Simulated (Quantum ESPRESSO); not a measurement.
# TaCo (Pm-3m) in Quantum ESPRESSO: single point with PBEsol

Aim: the single point of TaCo with PBEsol.

Everything below comes from runs of Quantum ESPRESSO 7.5. Logs are shortened: lines on timing, memory, paths and dates and some standing lists are left out, and cuts for length are marked.

**1. Starting point**

The structure is cubic, space group Pm-3m (No. 221). The conventional cell has a = 3.068 Å, b = 3.068 Å, c = 3.068 Å, α = 90.00°, β = 90.00°, γ = 90.00°. Ta (site symmetry m-3m) has 8 Co at 2.66 Å as nearest neighbours. Co (site symmetry m-3m) is surrounded by 8 Ta at 2.66 Å.

The cell comes from a database or a generator and needn't be the stable form of this composition.

**2. Single point, PBEsol**

The input, pw.in:

```
&CONTROL
  calculation = 'scf'
  prefix = 'pwscf'
  outdir = './tmp'
  pseudo_dir = './pseudo'
  tprnfor = .true.
  tstress = .true.
  disk_io = 'nowf'
/
&SYSTEM
  ibrav = 0
  nat = 2
  ntyp = 2
  ecutwfc = 56
  ecutrho = 448
  nbnd = 22
  occupations = 'smearing'
  smearing = 'fd'
  degauss = 0.00367493
/
&ELECTRONS
  conv_thr = 4d-10
  electron_maxstep = 120
  mixing_beta = 0.5
/
ATOMIC_SPECIES
Ta   180.9479 ta_pbesol_v1.uspp.F.UPF
Co    58.9332 co_pbesol_v1.2.uspp.F.UPF
CELL_PARAMETERS angstrom
   3.0683990000    0.0000000000    0.0000000000
   0.0000000000    3.0683990000    0.0000000000
   0.0000000000    0.0000000000    3.0683990000
ATOMIC_POSITIONS crystal
Ta     0.0000000000    0.0000000000    0.0000000000
Co     0.5000000000    0.5000000000    0.5000000000
K_POINTS automatic
8 8 8 0 0 0
```

Potentials or basis: GBRV 1.5 PBEsol.

On the command line:

```
$ OMP_NUM_THREADS=1 mpirun -n 2 pw.x -nk 2 -in pw.in > pw.out
```

pw.out:

```text
This program is part of the open-source Quantum ESPRESSO suite
     for quantum simulation of materials; please cite
[... 13 lines left out ...]
     --------------------
     sticks:   dense  smooth     PW     G-vecs:    dense   smooth      PW
     Sum        1201     593    185                31343    11067    1935

     Using Slab Decomposition

     bravais-lattice index     =            0
     lattice parameter (alat)  =       5.7984  a.u.
     unit-cell volume          =     194.9540 (a.u.)^3
     number of atoms/cell      =            2
     number of atomic types    =            2
     number of electrons       =        30.00
     number of Kohn-Sham states=           22
     kinetic-energy cutoff     =      56.0000  Ry
     charge density cutoff     =     448.0000  Ry
     scf convergence threshold =      4.0E-10
     mixing beta               =       0.5000
     number of iterations used =            8  plain     mixing
     Exchange-correlation= SLA  PW   PSX  PSC
                           (   1   4  10   8   0   0   0)

     celldm(1)=   5.798434  celldm(2)=   0.000000  celldm(3)=   0.000000
     celldm(4)=   0.000000  celldm(5)=   0.000000  celldm(6)=   0.000000

     crystal axes: (cart. coord. in units of alat)
               a(1) = (   1.000000   0.000000   0.000000 )
               a(2) = (   0.000000   1.000000   0.000000 )
               a(3) = (   0.000000   0.000000   1.000000 )

     reciprocal axes: (cart. coord. in units 2 pi/alat)
               b(1) = (  1.000000  0.000000  0.000000 )
               b(2) = (  0.000000  1.000000  0.000000 )
               b(3) = (  0.000000  0.000000  1.000000 )

     PseudoPot. # 1 for Ta read from file:
     ta_pbesol_v1.uspp.F.UPF
     Pseudo is Ultrasoft + core correction, Zval = 13.0
     Generated by new atomic code, or converted to UPF format
     Using radial grid of  921 points,  7 beta functions with:
                l(1) =   0
                l(2) =   0
                l(3) =   1
                l(4) =   1
                l(5) =   2
                l(6) =   2
                l(7) =   3
     Q(r) pseudized with  6 coefficients,  rinner =    1.300   1.300   1.300
                                                       1.300   1.300   1.300
                                                       1.300

     PseudoPot. # 2 for Co read from file:
     co_pbesol_v1.2.uspp.F.UPF
     Pseudo is Ultrasoft + core correction, Zval = 17.0
     Generated by new atomic code, or converted to UPF format
     Using radial grid of  863 points,  6 beta functions with:
                l(1) =   0
                l(2) =   0
                l(3) =   1
                l(4) =   1
                l(5) =   2
                l(6) =   2
     Q(r) pseudized with  8 coefficients,  rinner =    1.200   1.200   1.200
                                                       1.200   1.200

     atomic species   valence    mass     pseudopotential
     Ta               13.00   180.94790     Ta( 1.00)
     Co               17.00    58.93320     Co( 1.00)

     48 Sym. Ops., with inversion, found

   Cartesian axes

     site n.     atom                  positions (alat units)
         1        Ta     tau(   1) = (   0.0000000   0.0000000   0.0000000  )
         2        Co     tau(   2) = (   0.5000000   0.5000000   0.5000000  )

     number of k points=    35  Fermi-Dirac smearing, width (Ry)=  0.0037
                       cart. coord. in units 2pi/alat
        k(    1) = (   0.0000000   0.0000000   0.0000000), wk =   0.0039062
        k(    2) = (   0.0000000   0.0000000   0.1250000), wk =   0.0234375
        k(    3) = (   0.0000000   0.0000000   0.2500000), wk =   0.0234375
        k(    4) = (   0.0000000   0.0000000   0.3750000), wk =   0.0234375
        k(    5) = (   0.0000000   0.0000000  -0.5000000), wk =   0.0117188
        k(    6) = (   0.0000000   0.1250000   0.1250000), wk =   0.0468750
[... 27 lines left out ...]
        k(   34) = (   0.3750000  -0.5000000  -0.5000000), wk =   0.0234375
        k(   35) = (  -0.5000000  -0.5000000  -0.5000000), wk =   0.0039062

     Dense  grid:    31343 G-vectors     FFT dimensions: (  40,  40,  40)

     Smooth grid:    11067 G-vectors     FFT dimensions: (  27,  27,  27)

     Check: negative core charge=   -0.000009

     Initial potential from superposition of free atoms

     starting charge      28.9990, renormalised to      30.0000

     negative rho (up, down):  9.742E-02 0.000E+00
     Starting wfcs are   26 randomized atomic wfcs

     Self-consistent Calculation

     iteration #  1     ecut=    56.00 Ry     beta= 0.50
     Davidson diagonalization with overlap
     ethr =  1.00E-02,  avg # of iterations =  2.5

     negative rho (up, down):  9.770E-02 0.000E+00

     total energy              =    -432.84405760 Ry
     estimated scf accuracy    <      11.88032132 Ry

     iteration #  2     ecut=    56.00 Ry     beta= 0.50
     Davidson diagonalization with overlap
     ethr =  1.00E-02,  avg # of iterations =  3.0

     negative rho (up, down):  9.683E-02 0.000E+00

     total energy              =    -439.82697843 Ry
     estimated scf accuracy    <      30.45835225 Ry
[... 199 lines left out ...]
     iteration # 25     ecut=    56.00 Ry     beta= 0.50
     Davidson diagonalization with overlap
     ethr =  1.16E-11,  avg # of iterations =  2.0

     negative rho (up, down):  9.900E-02 0.000E+00

     total energy              =    -440.03599152 Ry
     estimated scf accuracy    <          5.1E-10 Ry

     iteration # 26     ecut=    56.00 Ry     beta= 0.50
     Davidson diagonalization with overlap
     ethr =  1.71E-12,  avg # of iterations =  2.0

     negative rho (up, down):  9.900E-02 0.000E+00

     End of self-consistent calculation

          k = 0.0000 0.0000 0.0000 (  1357 PWs)   bands (ev):

   -75.7296 -49.2479 -39.1592 -39.1592 -39.1592 -15.5215 -15.5215 -15.5215
    10.0185  14.4536  14.4536  17.3061  17.3061  17.3061  19.5319  19.5319
    23.0678  23.0678  23.0678  27.0251  27.0251  27.0251

          k = 0.0000 0.0000 0.1250 (  1370 PWs)   bands (ev):

   -75.7295 -49.2450 -39.1614 -39.1590 -39.1590 -15.5880 -15.5168 -15.5168
    10.3628  14.6194  14.6582  17.2939  17.2939  17.3703  19.3227  19.6074
    22.1748  22.1748  22.9780  25.9677  28.1959  28.1959

          k = 0.0000 0.0000 0.2500 (  1386 PWs)   bands (ev):

   -75.7291 -49.2381 -39.1667 -39.1584 -39.1584 -15.7455 -15.5054 -15.5054
    11.3088  15.0960  15.1013  17.2846  17.2846  17.5344  18.7283  19.6350
    20.7849  20.7849  22.7518  24.4248  30.3992  30.3992
[... 55 lines left out ...]
          k = 0.0000 0.3750 0.3750 (  1380 PWs)   bands (ev):

   -75.7279 -49.2133 -39.1731 -39.1723 -39.1564 -15.8516 -15.8429 -15.4605
    13.7070  14.4551  16.3369  16.5931  17.3655  17.6502  18.9152  19.6674
    19.8568  21.6187  22.3953  24.5307  28.0460  31.0448

          k = 0.0000 0.3750-0.5000 (  1374 PWs)   bands (ev):

   -75.7277 -49.2102 -39.1753 -39.1728 -39.1561 -15.9059 -15.8383 -15.4548
    13.7844  14.2956  16.3147  16.3286  17.6878  18.4601  18.4719  19.8993
    19.9235  21.9506  22.3484  24.3113  28.0151  30.7200

          k = 0.0000-0.5000-0.5000 (  1372 PWs)   bands (ev):

   -75.7276 -49.2071 -39.1755 -39.1755 -39.1559 -15.8963 -15.8963 -15.4488
    13.5735  14.2944  16.1702  16.1702  18.2832  18.5521  19.4142  19.4142
    20.0706  22.3441  22.3441  24.1469  27.6120  30.5450

          k = 0.1250 0.1250 0.1250 (  1367 PWs)   bands (ev):

   -75.7292 -49.2392 -39.1613 -39.1613 -39.1604 -15.5848 -15.5731 -15.5731
    11.0250  14.9901  14.9901  17.1020  17.1020  17.6045  19.4452  19.4452
    20.6143  21.9699  21.9699  27.8273  27.8273  28.0896

          k = 0.1250 0.1250 0.2500 (  1372 PWs)   bands (ev):

   -75.7288 -49.2322 -39.1667 -39.1607 -39.1604 -15.7317 -15.5657 -15.5613
    11.9128  15.3704  15.4109  16.9470  16.9975  17.4943  19.1121  19.5021
    20.1594  20.5964  22.1241  26.0369  29.2509  29.8998

          k = 0.1250 0.1250 0.3750 (  1387 PWs)   bands (ev):
[... 29 lines left out ...]
          k = 0.1250 0.3750 0.3750 (  1376 PWs)   bands (ev):

   -75.7277 -49.2103 -39.1728 -39.1721 -39.1589 -15.8449 -15.8374 -15.5222
    13.9714  14.7762  16.2643  16.4380  17.2720  17.3458  18.8457  19.3419
    20.0905  22.0479  22.2737  25.3724  28.2307  30.3673

          k = 0.1250 0.3750-0.5000 (  1390 PWs)   bands (ev):

   -75.7276 -49.2073 -39.1750 -39.1725 -39.1587 -15.8997 -15.8326 -15.5163
    13.9950  14.6724  16.2130  16.2629  17.5514  18.0210  18.4799  19.2581
    20.1658  22.4929  22.9438  24.6615  28.2625  29.5679

          k = 0.1250-0.5000-0.5000 (  1392 PWs)   bands (ev):

   -75.7275 -49.2042 -39.1751 -39.1751 -39.1584 -15.8907 -15.8907 -15.5104
    13.7982  14.6634  16.1114  16.1114  18.2878  18.5594  18.6534  18.6534
    20.3110  23.2865  23.2865  24.1742  27.5736  29.0792

          k = 0.2500 0.2500 0.2500 (  1394 PWs)   bands (ev):

   -75.7281 -49.2177 -39.1663 -39.1663 -39.1655 -15.7080 -15.6940 -15.6940
    13.4645  16.0156  16.0156  16.3300  16.5623  16.5623  19.4639  19.4639
    20.7158  20.7158  20.8008  28.5232  28.7900  28.7900

          k = 0.2500 0.2500 0.3750 (  1394 PWs)   bands (ev):

   -75.7277 -49.2105 -39.1721 -39.1657 -39.1656 -15.8441 -15.6845 -15.6813
    14.3011  15.6079  15.9883  16.4178  16.4957  16.8000  18.9760  19.1567
    20.2684  21.6689  21.9835  26.7315  28.8464  30.6564

          k = 0.2500 0.2500-0.5000 (  1378 PWs)   bands (ev):

   -75.7276 -49.2074 -39.1746 -39.1657 -39.1653 -15.9031 -15.6768 -15.6760
    14.6938  15.2987  15.9519  16.4862  16.7058  16.9110  18.5228  19.0088
    20.1704  22.0673  23.4722  25.1310  29.0032  30.6281

          k = 0.2500 0.3750 0.3750 (  1387 PWs)   bands (ev):

   -75.7274 -49.2031 -39.1720 -39.1717 -39.1651 -15.8286 -15.8240 -15.6684
    14.6064  15.5591  16.0689  16.1050  16.7542  16.9887  18.7971  18.8455
    20.9077  22.2765  22.8166  26.9785  27.7647  29.4700

          k = 0.2500 0.3750-0.5000 (  1378 PWs)   bands (ev):

   -75.7272 -49.2001 -39.1744 -39.1717 -39.1648 -15.8847 -15.8189 -15.6624
    14.5544  15.5388  15.9498  16.1482  17.1187  17.1865  18.4446  18.7570
    20.9989  22.7497  24.5020  25.3035  27.4123  29.0020

          k = 0.2500-0.5000-0.5000 (  1400 PWs)   bands (ev):

   -75.7271 -49.1971 -39.1743 -39.1743 -39.1645 -15.8770 -15.8770 -15.6566
    14.4170  15.5386  15.9540  15.9540  17.5545  17.5545  18.2989  18.5456
    21.1579  24.2408  24.9105  24.9105  26.7946  27.4694

          k = 0.3750 0.3750 0.3750 (  1397 PWs)   bands (ev):

   -75.7270 -49.1959 -39.1713 -39.1712 -39.1712 -15.8130 -15.8106 -15.8106
    15.1261  15.8268  15.8268  16.1927  16.6846  16.6846  18.6026  18.6026
    22.3792  22.3792  23.6855  26.3306  28.5521  28.5521

          k = 0.3750 0.3750-0.5000 (  1386 PWs)   bands (ev):

   -75.7269 -49.1929 -39.1738 -39.1711 -39.1709 -15.8696 -15.8054 -15.8050
    15.1297  15.7089  15.8180  16.5319  16.5708  16.8197  18.3828  18.5435
    22.4317  23.1634  25.5667  25.7819  25.9059  29.3768

          k = 0.3750-0.5000-0.5000 (  1380 PWs)   bands (ev):

   -75.7267 -49.1900 -39.1735 -39.1735 -39.1706 -15.8634 -15.8634 -15.7995
    15.2138  15.7520  15.7520  16.3387  16.8493  16.8493  18.3100  18.4338
    22.8302  24.3087  24.9880  26.3527  26.3527  27.2958

          k =-0.5000-0.5000-0.5000 (  1376 PWs)   bands (ev):

   -75.7266 -49.1870 -39.1732 -39.1732 -39.1732 -15.8577 -15.8577 -15.8577
    15.6456  15.6456  15.6456  16.6318  16.6318  16.6318  18.3147  18.3147
    24.2928  24.3371  24.3371  26.9894  26.9894  26.9894

     the Fermi energy is    18.9419 ev

!    total energy              =    -440.03599152 Ry
     estimated scf accuracy    <          2.4E-11 Ry
     smearing contrib. (-TS)   =      -0.00205191 Ry
     internal energy E=F+TS    =    -440.03393961 Ry

     The total energy is F=E-TS. E is the sum of the following terms:
     one-electron contribution =    -195.87497008 Ry
     hartree contribution      =     115.36098213 Ry
     xc contribution           =     -74.28121042 Ry
     ewald contribution        =    -285.23874125 Ry

     convergence has been achieved in  26 iterations

     negative rho (up, down):  9.900E-02 0.000E+00

     Forces acting on atoms (cartesian axes, Ry/au):

     atom    1 type  1   force =     0.00000000    0.00000000    0.00000000
     atom    2 type  2   force =     0.00000000    0.00000000    0.00000000

     Total force =     0.000000     Total SCF correction =     0.000000

     Computing stress (Cartesian axis) and pressure

     negative rho (up, down):  9.900E-02 0.000E+00
          total   stress  (Ry/bohr**3)                   (kbar)     P=     -104.09
  -0.00070759   0.00000000   0.00000000         -104.09        0.00        0.00
   0.00000000  -0.00070759   0.00000000            0.00     -104.09        0.00
   0.00000000   0.00000000  -0.00070759            0.00        0.00     -104.09

=------------------------------------------------------------------------------=
   JOB DONE.
=------------------------------------------------------------------------------=
```

It took 2 min on 2 MPI ranks of Intel Xeon at 2.50GHz (Skylake/Cascade Lake), shared host; peak memory 0.32 GiB.

What came out:

* Free energy: -5986.9947 eV
* Pressure: -10.4 GPa
* Band gap on the k mesh: none (metal or under the smearing width)
